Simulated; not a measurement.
# BaTiO3: stress in a strained cell

Aim: deform BaTiO3 (equal xx and yy strain of -1 %) and compute stress, forces and field gradients with LAPW, PAW and all-electron datasets made for the crystal.

Computed with an electronic-structure code (DFT PBE, scalar-relativistic, unless a step's input says otherwise).

## 1. The system as given

It takes space group P4/mmm (No. 123, tetragonal). The conventional cell has a = 4.000 Å, b = 4.000 Å, c = 4.018 Å, α = 90.00°, β = 90.00°, γ = 90.00°. Ba (site symmetry 4/mmm) is surrounded by 12 O at 2.83 Å. Around Ti (site symmetry 4/mmm) lie 6 O at 2.00 to 2.01 Å. O (site symmetry 4/mmm) is surrounded by 2 Ti at 2.01 Å and 4 Ba at 2.83 Å. O (site symmetry mmm) is surrounded by 2 Ti at 2.00 Å and 4 Ba at 2.83 Å.

Coordinates:

```cif
data_structure
_symmetry_space_group_name_H-M 'P4/mmm'
_symmetry_Int_Tables_number 123
_cell_length_a 3.9998
_cell_length_b 3.9998
_cell_length_c 4.0180
_cell_angle_alpha 90.000
_cell_angle_beta 90.000
_cell_angle_gamma 90.000
_cell_volume 64.28
loop_
_atom_site_label
_atom_site_type_symbol
_atom_site_symmetry_multiplicity
_atom_site_Wyckoff_symbol
_atom_site_fract_x
_atom_site_fract_y
_atom_site_fract_z
_atom_site_occupancy
Ba1 Ba 1 a 0.00000 0.00000 0.00000 1
Ti1 Ti 1 d 0.50000 0.50000 0.50000 1
O1 O 1 c 0.50000 0.50000 0.00000 1
O2 O 2 e 0.50000 0.00000 0.50000 1
```

The file gives the conventional cell by its symmetry; the runs use the cell typed in the input.

Atoms are numbered in the order of the input: Ba1, Ti2, O3, O4, O5.

## 2. The deformed structure

Space group P4/mmm before, P4/mmm after.

## 3. Full-potential LAPW

File input.yaml:

```yaml
crystal:
  lattice:
    - [3.959802, 0.0, 0.0]
    - [0.0, 3.959802, 0.0]
    - [0.0, 0.0, 4.018]
  atoms:
    - { symbol: Ba, position: [0.0, 0.0, 0.0] }
    - { symbol: Ti, position: [0.5, 0.5, 0.5] }
    - { symbol: O, position: [0.5, 0.5, 0.0] }
    - { symbol: O, position: [0.5, 0.0, 0.5] }
    - { symbol: O, position: [0.0, 0.5, 0.5] }
kpoints:
  mp_grid: { grid: [7, 7, 7] }
  band_path:
    path:
      - [0.0, 0.0, 0.0]
      - [0.0, 0.5, 0.0]
      - [0.5, 0.5, 0.0]
      - [0.0, 0.0, 0.0]
      - [0.0, 0.0, 0.5]
      - [0.0, 0.5, 0.5]
      - [0.5, 0.5, 0.5]
      - [0.0, 0.0, 0.5]
      - [0.0, 0.5, 0.0]
    npoints: 5
scf:
  occupations: { method: fermi_dirac, width: 0.03 }
hamiltonian:
  xc: pbe
  pseudopotentials: { kind: all_electron, lapw: { basis_error: 0.001 } }
output:
  forces: true
  stress: true
  eigenvalues: true
```

On the command line:

```bash
> dft run input.yaml --threads 2 --pin off --max-ram 6144MiB --backend cpu --events-out ev --progress --plain --runs-dir out
```

Output (excerpt; [...] marks lines left out):

```text
LAPW: plane waves up to 10.189 Å⁻¹, error target 1.0e-3 eV per atom; small_component_spin mean_spin; O in spheres of 0.923 Å, 8 of its electrons in bands, Dirac shells []; Ti in spheres of 1.057 Å, 20 of its electrons in bands, Dirac shells []; Ba in spheres of 1.145 Å, 28 of its [...]
Pseudopotentials: kind: all_electron
Pseudopotential: Ba, LAPW, valence charge 28, Koelling and Harmon's equation, gaussian nucleus
Pseudopotential: Ti, LAPW, valence charge 20, Koelling and Harmon's equation, gaussian nucleus
Pseudopotential: O, LAPW, valence charge 8, Koelling and Harmon's equation, gaussian nucleus
Functional definition: PBE
[...]
Crystal: 5 atoms, lattice volume = 63.002 Å³
Basis set: ecut = 395.56669956094066 eV, 1141 PW (Γ), exchange–correlation at level 2
Bands: 44, of which v1, the nominal top of the filled ones, is band 36 counted from 1 (35 counted from 0)
Symmetry: 16 space group operations
Space group: P4/mmm (ITA 123), of the structure as read, at distance tolerance 4.0e-5 Å
k-points: 40 of 343
[...]
SCF iter   1: F=—  HF=-250765.154790 eV  |F-HF|=—  |Δ(HF+E_count)|=         —  Δρ=1.36e-1  dr2=1.36e1  ethr=1.89e-2  ⟨swp⟩=2.0  Hψ=11331  notcnv=0
[...]
the basis was enlarged: its passes take 181.1 KiB over the memory plan, 2 of 2 planned eigensolver slots
[...]
SCF iter  13: F=-250758.769660 eV  HF=-250758.769660 eV  |F-HF|=5.13e-8  |Δ(HF+E_count)|=   3.84e-9  Δρ=6.05e-6  dr2=3.79e-8  ethr=6.78e-11  ⟨swp⟩=3.0  Hψ=5863  notcnv=0
[...]
NSCF: frozen V_eff on 41 k-points
SCF converged after 13 iterations
Free energy (F): -250758.769660 eV
[...]
E sigma→0 (E₀):  -250758.769660 eV
Fermi energy:    13.453341 eV
[...]
--- Forces (eV/Å), atoms counted from 1 ---
  atom   1  Ba     0.00000000    -0.00000000     0.00000000
  atom   2  Ti    -0.00000000     0.00000000     0.00000000
  atom   3  O      0.00000000     0.00000000     0.00000000
  atom   4  O     -0.00000000    -0.00000000     0.00000000
  atom   5  O      0.00000000     0.00000000     0.00000000
[...]
--- Stress (GPa, compression-positive) ---
        6.299399       0.000000       0.000000
        0.000000       6.299399       0.000000
        0.000000       0.000000       3.343110
  P = ⅓ Tr σ = 5.3140 GPa (53.140 kbar)
--- Band table (eV; the first three rows and the last of 40) ---
[...]
```

Run time: 47 s. Hardware: 2 threads of Arm Neoverse V2, shared host; peak memory 0.65 GiB.

This run gives: pressure 5.31 GPa; gap 1.81 eV, indirect from A to Γ.

## 4. Frozen-core PAW

File input.yaml:

```yaml
crystal:
  lattice:
    - [3.959802, 0.0, 0.0]
    - [0.0, 3.959802, 0.0]
    - [0.0, 0.0, 4.018]
  atoms:
    - { symbol: Ba, position: [0.0, 0.0, 0.0] }
    - { symbol: Ti, position: [0.5, 0.5, 0.5] }
    - { symbol: O, position: [0.5, 0.5, 0.0] }
    - { symbol: O, position: [0.5, 0.0, 0.5] }
    - { symbol: O, position: [0.0, 0.5, 0.5] }
kpoints:
  mp_grid: { grid: [7, 7, 7] }
scf:
  occupations: { method: fermi_dirac, width: 0.03 }
hamiltonian:
  xc: pbe
  pseudopotentials: { kind: paw }
output:
  forces: true
  stress: true
  eigenvalues: true
  efg: { contact_densities: true }
```

On the command line:

```bash
> dft run input.yaml --threads 2 --pin off --max-ram 6144MiB --backend cpu --events-out ev --progress --plain --runs-dir out
```

Output:

```text
Ba: output.efg is read without spin–orbit coupling, which moves field gradients at and beside such atoms by some per cent and up to a factor of two; PAW files take it under magnetization.noncollinear and magnetization.spin_orbit
Engine: dft
Pseudopotentials: kind: paw
Pseudopotential: Ba, paw, valence charge 10, recommended cutoff 420 eV (normal)
Pseudopotential: Ti, paw, valence charge 12, recommended cutoff 420 eV (normal)
Pseudopotential: O, paw, valence charge 6, recommended cutoff 420 eV (normal)
[... 1 set-up line as earlier in the session ...]
  parameter kappa = 0.804
  parameter beta = 0.06672455060314922
  exchange = pbe_x(kappa = kappa, mu = beta*pi^2/3)
  correlation = pbe_c(beta = beta)
Crystal: 5 atoms, lattice volume = 63.002 Å³
Basis set: ecut = 420 eV, 1221 PW (Γ), exchange–correlation on 54×54×54 points (8 copies of the dense FFT grid, shifted against one another)
Bands: 25, of which v1, the nominal top of the filled ones, is band 20 counted from 1 (19 counted from 0)
[... 2 set-up lines as earlier in the session ...]
k-points: 40 of 343
Non-local potential: Ba, projectors of the file, l = 0: 3, l = 1: 2, l = 2: 2, l = 3: 2
Non-local potential: Ti, projectors of the file, l = 0: 3, l = 1: 2, l = 2: 3, l = 3: 1
Non-local potential: O, projectors of the file, l = 0: 2, l = 1: 2, l = 2: 1
PAW form: soft (Blöchl's): semilocal exchange-correlation on the pseudo side does not see the compensation charge
PAW one-centre angular grid: Ba, 194 points (default); XC on 64 Gauss nodes
PAW one-centre angular grid: Ti, 590 points (default); XC on 64 Gauss nodes
PAW one-centre angular grid: O, 110 points (default); XC on 64 Gauss nodes
Initial density: superposition of atomic densities (neutral atoms: chi_scale 0, normalization atom), corrected by the library's trained network
Initial wavefunctions: pseudopotential atomic-orbital guess
Functional: x = pbe(κ = 0.804, μ = 0.2195149727645171), c = pbe(β = 0.06672455060314922)
SCF iter   1: F=—  HF=-10159.530279 eV  |F-HF|=—  |Δ(HF+E_count)|=         —  Δρ=1.58e-3  dr2=7.26e-4  ethr=1.77e-3  ⟨swp⟩=6.2  Hψ=5018  notcnv=0
preconditioner: auto → Resta (q_TF=auto, 2.529 Å⁻¹)  ε∞=5.9  [insulator: Δε(μ)=1.887 eV  Ē_g=11.948 eV  σ=0.030 eV  W_gap=1.00  n_scr=18 (ndim 8)  ℏωp=26.5 eV  f_vac=0.000  D(μ)=0.00/eV (n_scr^D=0)  ε∞_Penn≈5.9]
SCF iter   2: F=—  HF=-10159.530539 eV  |F-HF|=—  |Δ(HF+E_count)|=   2.60e-4  Δρ=7.72e-4  dr2=1.90e-4  ethr=1.82e-6  ⟨swp⟩=2.0  Hψ=2077  notcnv=0
SCF iter   3: F=—  HF=-10159.530662 eV  |F-HF|=—  |Δ(HF+E_count)|=   1.23e-4  Δρ=1.06e-4  dr2=1.23e-5  ethr=4.75e-7  ⟨swp⟩=2.8  Hψ=1563  notcnv=0
SCF iter   4: F=—  HF=-10159.529959 eV  |F-HF|=—  |Δ(HF+E_count)|=   7.03e-4  Δρ=6.07e-5  dr2=3.11e-6  ethr=3.08e-8  ⟨swp⟩=2.1  Hψ=1741  notcnv=0
SCF iter   5: F=—  HF=-10159.529959 eV  |F-HF|=—  |Δ(HF+E_count)|=   2.34e-7  Δρ=2.89e-5  dr2=3.05e-7  ethr=7.77e-9  ⟨swp⟩=2.1  Hψ=1415  notcnv=0
SCF iter   6: F=-10159.529959 eV  HF=-10159.529959 eV  |F-HF|=1.35e-8  |Δ(HF+E_count)|=   4.00e-8  Δρ=8.21e-6  dr2=2.79e-8  ethr=2.50e-10  ⟨swp⟩=7.9  Hψ=4507  notcnv=0
SCF 1 converged in 6 iterations: F = -10159.529959 eV  dr2 = 2.79e-8
SCF converged after 6 iterations
Free energy (F): -10159.529959 eV
Harris-Foulkes:  -10159.529959 eV  (|F-HF|=1.35e-8)
Internal energy: -10159.529959 eV  (E = F + TS)
E sigma→0 (E₀):  -10159.529959 eV
Fermi energy:    11.469856 eV
--- Per-component energies (eV) ---
  E_band       = -129.813810
  E_kinetic    = 972.011568
  E_local      = -2072.694129  (includes V_loc(G=0)·N_el)
  E_nonlocal   = 203.567477
  E_hartree    = 811.695844
  E_xc         = -492.094227
  E_vxc        = -547.002674  (∫ρ·V_xc dr)
  E_paw        = -6744.703503  (= ΣΔE_a)
  E_vpaw       = -309.097625  (= ΣTr[D̂ρ^β])
  E_aug_tail   = 0.007502  (compensation charges beyond the density's cutoff)
  E_ewald      = -2837.320490
  E_smearing   = -0.000000  (= −TS)
  E_closure    = 0.000000  (closes the sum)
  Σ components = -10159.529959   (vs F -10159.529959, Δ=0.00e0)
--- Forces (eV/Å), atoms counted from 1 ---
  atom   1  Ba    -0.00000000     0.00000000     0.00000000
  atom   2  Ti     0.00000000     0.00000000     0.00000000
  atom   3  O     -0.00000000    -0.00000000     0.00000000
  atom   4  O     -0.00000000     0.00000000     0.00000000
  atom   5  O      0.00000000     0.00000000     0.00000000
  max |Σ_I F_I| component: 9.66e-30 eV/Å
--- Stress (GPa, compression-positive) ---
        6.292697       0.000000       0.000000
        0.000000       6.292697       0.000000
        0.000000       0.000000       3.333694
  P = ⅓ Tr σ = 5.3064 GPa (53.064 kbar)
--- PAW observables at the nuclei: V_zz in 10²¹ V/m², potentials from the cell's mean, atoms counted from 1 ---
  atom   1  Ba V_zz =    +0.249736   η = 0.0000   by run symmetry: allowed
            electrostatic potential = -9628.351853 V   contact ρ = 2065458.066345 e/Å³
  atom   2  Ti V_zz =    +1.350287   η = 0.0000   by run symmetry: allowed
            electrostatic potential = -2530.514037 V   contact ρ = 56791.244183 e/Å³
  atom   3  O  V_zz =    +2.853467   η = 0.0000   by run symmetry: allowed
            electrostatic potential = -628.415369 V   contact ρ = 2157.346502 e/Å³
  atom   4  O  V_zz =    +2.195465   η = 0.2209   by run symmetry: allowed
            electrostatic potential = -628.380276 V   contact ρ = 2157.374714 e/Å³
  atom   5  O  V_zz =    +2.195465   η = 0.2209   by run symmetry: allowed
            electrostatic potential = -628.380276 V   contact ρ = 2157.374714 e/Å³
--- Band table (eV; the first three rows and the last of 40) ---
  k-point 0: bands = ["-45.9124", "-22.1475", "-22.1475", "-22.1390", "-14.0318", "-6.3309", "-5.6948", "-5.6243", "0.7339", "0.7866", "0.7866", "8.2869", "8.3132", "8.3132", "9.3825", "9.4341", "9.4341", "10.4547", "10.4735", "10.4735", "12.3940", "12.3940", "12.4201", "14.5915", "14.7037"]
  k-point 1: bands = ["-45.9122", "-22.1485", "-22.1471", "-22.1471", "-14.0086", "-6.3636", "-5.6889", "-5.5928", "0.8173", "0.8173", "0.8272", "7.9706", "8.2471", "8.2471", "9.2232", "9.2440", "9.2440", "9.9550", "10.3289", "10.3289", "12.4425", "12.7813", "12.7813", "14.7055", "15.1392"]
  k-point 2: bands = ["-45.9119", "-22.1697", "-22.1462", "-22.1462", "-13.9554", "-6.4853", "-5.6758", "-5.4598", "0.8884", "0.8884", "1.0343", "7.2764", "8.0417", "8.0417", "8.9050", "8.9677", "8.9677", "9.1551", "10.0826", "10.0826", "12.4940", "13.5051", "13.5051", "14.7083", "16.0360"]
  k-point 39: bands = ["-45.9097", "-22.1983", "-22.1982", "-22.1800", "-13.7505", "-5.5063", "-5.4331", "-5.4010", "0.0607", "0.0920", "0.1990", "6.1972", "6.7085", "6.8429", "7.9976", "8.1906", "8.2526", "10.3973", "10.4301", "10.4943", "14.7590", "14.7595", "14.8239", "17.6702", "17.6914"]
```

Run time: 3.6 s. Hardware: 2 threads of Arm Neoverse V2, shared host; peak memory 0.44 GiB.

Read from it: pressure 5.31 GPa; gap on the k mesh 1.90 eV (an odd mesh misses the zone boundary); Vzz Ba1 0.25 (η = 0.00), Ti2 1.35 (η = 0.00), O3 2.85 (η = 0.00), O4 2.20 (η = 0.22) (10²¹ V/m²).

## 5. All-electron PAW on datasets made for the crystal

Changes to input.yaml since step 4:

```diff
@@ -17,3 +17,3 @@
   xc: pbe
-  pseudopotentials: { kind: paw }
+  pseudopotentials: { kind: all_electron, datasets: crystal }
 output:
```

On the command line:

```bash
> dft run input.yaml --threads 2 --pin off --max-ram 6144MiB --backend cpu --events-out ev --progress --plain --runs-dir out
```

Output (excerpt; [...] marks lines left out):

```text
[...]
Ba: output.efg is read without spin–orbit coupling, which moves field gradients at and beside such atoms by some per cent and up to a factor of two; PAW files take it under magnetization.noncollinear and magnetization.spin_orbit
[...]
[... 1 set-up line as earlier in the session ...]
Pseudopotential: Ba, paw, valence charge 10, recommended cutoff 540 eV (normal), Koelling and Harmon's equation, gaussian nucleus
Pseudopotential: Ti, paw, valence charge 12, recommended cutoff 540 eV (normal), Koelling and Harmon's equation, gaussian nucleus
Pseudopotential: O, paw, valence charge 6, recommended cutoff 540 eV (normal), Koelling and Harmon's equation, gaussian nucleus
[... 1 set-up line as earlier in the session ...]
[...]
Crystal: 5 atoms, lattice volume = 63.002 Å³
Basis set: ecut = 540 eV, 1807 PW (Γ), exchange–correlation on 64×64×64 points (8 copies of the dense FFT grid, shifted against one another)
[...]
--- Stress (GPa, compression-positive) ---
        6.299738       0.000000       0.000000
        0.000000       6.299738       0.000000
        0.000000       0.000000       3.343166
  P = ⅓ Tr σ = 5.3142 GPa (53.142 kbar)
--- PAW observables at the nuclei: V_zz in 10²¹ V/m², potentials from the cell's mean, atoms counted from 1 ---
  atom   1  Ba V_zz =    +0.251797   η = 0.0000   by run symmetry: allowed
            electrostatic potential = -9628.227764 V   contact ρ = 2065097.558257 e/Å³
  atom   2  Ti V_zz =    +1.317156   η = 0.0000   by run symmetry: allowed
            electrostatic potential = -2530.271341 V   contact ρ = 56838.716811 e/Å³
  atom   3  O  V_zz =    +2.762852   η = 0.0000   by run symmetry: allowed
            electrostatic potential = -628.450584 V   contact ρ = 2157.875236 e/Å³
[...]
            electrostatic potential = -628.411509 V   contact ρ = 2157.902814 e/Å³
[...]
            electrostatic potential = -628.411509 V   contact ρ = 2157.902809 e/Å³
--- Band table (eV; the first three rows and the last of 40) ---
[... band rows left out ...]
[...]
```

Wall time 14 s (2 threads of Arm Neoverse V2, shared host); peak memory 0.88 GiB.

This run gives: pressure 5.31 GPa; gap on the k mesh 1.89 eV (an odd mesh misses the zone boundary); Vzz Ba1 0.25 (η = 0.00), Ti2 1.32 (η = 0.00), O3 2.76 (η = 0.00), O4 2.11 (η = 0.23) (10²¹ V/m²).

## 6. Stress and forces compared

Stress (GPa, compression positive):

| method | xx | yy | zz | yz | xz | xy |
| --- | --- | --- | --- | --- | --- | --- |
| LAPW | 6.30 | 6.30 | 3.34 | 0.00 | 0.00 | 0.00 |
| PAW | 6.29 | 6.29 | 3.33 | 0.00 | 0.00 | 0.00 |
| crystal datasets | 6.30 | 6.30 | 3.34 | 0.00 | 0.00 | 0.00 |

| method | pressure (GPa) | gap on the k mesh (eV) | Vzz Ba1 (10²¹ V/m²) | Vzz Ti2 (10²¹ V/m²) | Vzz O3 (10²¹ V/m²) | SCF cycles, all passes |
| --- | --- | --- | --- | --- | --- | --- |
| LAPW | 5.31 | 1.89 | – | – | – | 13 |
| PAW | 5.31 | 1.90 | 0.25 | 1.35 | 2.85 | 6 |
| crystal datasets | 5.31 | 1.89 | 0.25 | 1.32 | 2.76 | 11 |

## 7. Summary of results

```
                                 quantity                                           value
                                 pressure  LAPW 5.31, PAW 5.31, crystal datasets 5.31 GPa
largest shear or deviatoric stress (LAPW)                                        1.97 GPa
```

The largest part of the stress beyond the pressure is 1.97 GPa in size, in the zz component; the atoms are carried along and not relaxed. No run of the undeformed cell stands beside it, so the pressure holds what the given cell had before the change. PAW: stress within 0.01 GPa of LAPW. Crystal datasets: stress within 0.01 GPa of LAPW. Spin-orbit coupling is left out, though the cell holds Ba; in elements this heavy it can shift bands and gaps by tenths of an eV.

The gaps are Kohn-Sham values of a semilocal functional, not quasiparticle or optical gaps. Such gaps usually fall short of the measured ones.
